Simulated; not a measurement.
# Pb (P6_3/mmc): scan of the axial ratio at fixed volume in Python

Wanted for Pb (P6_3/mmc): a scan of the axial ratio at fixed volume.

This is Pb in the hcp structure; at room conditions it is fcc.

Computed with an electronic-structure code, driven from Python. Level of theory: DFT PBE, plane waves, PAW.

**1. The system**

The structure is hexagonal, space group P6_3/mmc (No. 194). The conventional cell has a = 3.480 Å, b = 3.480 Å, c = 5.590 Å, α = 90.00°, β = 90.00°, γ = 120.00°. Pb (site symmetry -6m2) is surrounded by 12 Pb at 3.44 to 3.48 Å.

The script holds or builds the structure itself.

**2. The code**

Contents of pb.py:

```python
"""c/a scan of Pb at constant volume."""

import warnings

import dft as az
import matplotlib.pyplot as plt
import numpy as np

VECTORS = np.array([
    [3.48, 0.0, 0.0],
    [-1.74, 3.01377, 0.0],
    [0.0, 0.0, 5.59],
])
SITES = [
    ("Pb", (1 / 3, 2 / 3, 0.25)),
    ("Pb", (2 / 3, 1 / 3, 0.75)),
]


def make_crystal(cell):
    crystal = az.Crystal(lattice=az.Lattice.of(cell))
    for symbol, position in SITES:
        crystal = crystal.atom(symbol, position)
    return crystal

warnings.simplefilter("ignore", az.DeckWarning)

# stretch z by the ratio to the power 2/3 and shrink x and y to keep the volume
values = np.linspace(0.94, 1.06, 7)
energies = []
for ratio in values:
    cell = VECTORS * np.array([ratio ** (-1 / 3), ratio ** (-1 / 3), ratio ** (2 / 3)])
    setup = make_crystal(cell).calculation()
    setup = setup.functional("pbe").basis(38 * az.Ry)
    setup = setup.occupations(az.OccupationsMethod.FERMI_DIRAC, width=0.1).kpoints(8, 8, 4)
    energies.append(setup.run(threads=1).report["free_energy_ev"] / len(SITES))
energies = np.array(energies)

for value, e in zip(values, energies):
    print(f"ratio {value:7.3f}   E - Emin = {1000 * (e - energies.min()):9.3f} meV/atom")
plt.figure(figsize=(4.5, 3))
plt.plot(values, 1000 * (energies - energies.min()), "o-")
plt.xlabel("ratio")
plt.ylabel("meV/atom")
plt.tight_layout()
plt.savefig("ca.png", dpi=100)
best = int(np.argmin(energies))
if 0 < best < len(values) - 1:
    a, b, _ = np.polyfit(values[best - 1 : best + 2], energies[best - 1 : best + 2], 2)
    print(f"minimum at {-b / (2 * a):.4f} times the starting ratio")
else:
    print("the minimum lies at or beyond the end of the scan")
```

**3. The calls as engine input**

The package turns the script's settings into the engine's input (first run):

```yaml
crystal:
  lattice:
    - [3.5525207728425165, 0.0, 0.0]
    - [-1.7762603864212583, 3.076574864818848, 0.0]
    - [0.0, 0.0, 5.3641021991316915]
  atoms:
    - { symbol: Pb, position: [0.3333333333333333, 0.6666666666666666, 0.25] }
    - { symbol: Pb, position: [0.6666666666666666, 0.3333333333333333, 0.75] }
basis:
  ecutwfc: 517.016338673772
kpoints:
  mp_grid:
    grid: [8, 8, 4]
hamiltonian:
  xc: pbe
scf:
  occupations:
    method: fermi_dirac
    width: 0.1
```

**4. Launch**

Launch:

```sh
> python pb.py
```

Log:

```text
ratio   0.940   E - Emin =     5.179 meV/atom
ratio   0.960   E - Emin =     1.282 meV/atom
ratio   0.980   E - Emin =     0.000 meV/atom
ratio   1.000   E - Emin =     0.331 meV/atom
ratio   1.020   E - Emin =     1.651 meV/atom
ratio   1.040   E - Emin =     4.000 meV/atom
ratio   1.060   E - Emin =     7.765 meV/atom
minimum at 0.9859 times the starting ratio
```

Run time: 9.2 s. Hardware: 1 thread of Intel Xeon 6975P-C (Granite Rapids), shared host; peak memory 0.45 GiB.

**5. What changed from run to run**

The engine's inputs for some of the other runs:

Run 3, against run 1:

```diff
@@ -3,3 +3,3 @@
-    - [3.5525207728425165, 0.0, 0.0]
-    - [-1.7762603864212583, 3.076574864818848, 0.0]
-    - [0.0, 0.0, 5.3641021991316915]
+    - [3.5035142267979746, 0.0, 0.0]
+    - [-1.7517571133989873, 3.0341339285336013, 0.0]
+    - [0.0, 0.0, 5.515215987713984]
```

Run 6, against run 1:

```diff
@@ -3,3 +3,3 @@
-    - [3.5525207728425165, 0.0, 0.0]
-    - [-1.7762603864212583, 3.076574864818848, 0.0]
-    - [0.0, 0.0, 5.3641021991316915]
+    - [3.434800078722514, 0.0, 0.0]
+    - [-1.717400039361257, 2.9746256992102156, 0.0]
+    - [0.0, 0.0, 5.738090154500346]
```

Run 7, against run 1:

```diff
@@ -3,3 +3,3 @@
-    - [3.5525207728425165, 0.0, 0.0]
-    - [-1.7762603864212583, 3.076574864818848, 0.0]
-    - [0.0, 0.0, 5.3641021991316915]
+    - [3.4130602552965446, 0.0, 0.0]
+    - [-1.7065301276482723, 2.9557984498865135, 0.0]
+    - [0.0, 0.0, 5.811421619751191]
```

Lines on the test bed's own set-up are left out of the output.

**6. The engine's runs**

The 7 runs, in the order started:

```csv
run,c/a,energy from run 3 (meV/atom),SCF cycles,CPU time (s)
1,1.5099,5.18,7,1.2
2,1.5421,1.28,6,0.98
3,1.5742,0.00,7,0.97
4,1.6063,0.33,7,1.1
5,1.6384,1.65,7,1.5
6,1.6706,4.00,6,0.97
7,1.7027,7.77,6,0.92
```

Energies are free energies F = E - TS of the smeared occupations. 

**7. Results**

| quantity | value |
| --- | --- |
| best axial ratio, against the start | 0.9859 |
| runs compared | 7 |
| range of energy | 7.77 meV/atom |
| lowest point, c/a | 1.5742 |

The lowest point, at 1.5742, lies inside the range. The ends stand 5.18 and 7.77 meV/atom above it. What to keep in mind:
- For a metal this k-point mesh is coarse: on a finer one energies can move by several to tens of meV an atom and pressures by half a GPa or more, differences at one mesh by less.
- Spin-orbit coupling, which matters for elements this heavy, is left out.
- This isn't the structure that Pb takes at ambient conditions.
- The ratio is c/a at fixed volume, with fractional positions held, so the curve is too stiff where atoms have free coordinates. Where the curve spans only a few meV an atom, the mesh's noise shapes it; in a cubic cell symmetry fixes an extremum at 1.
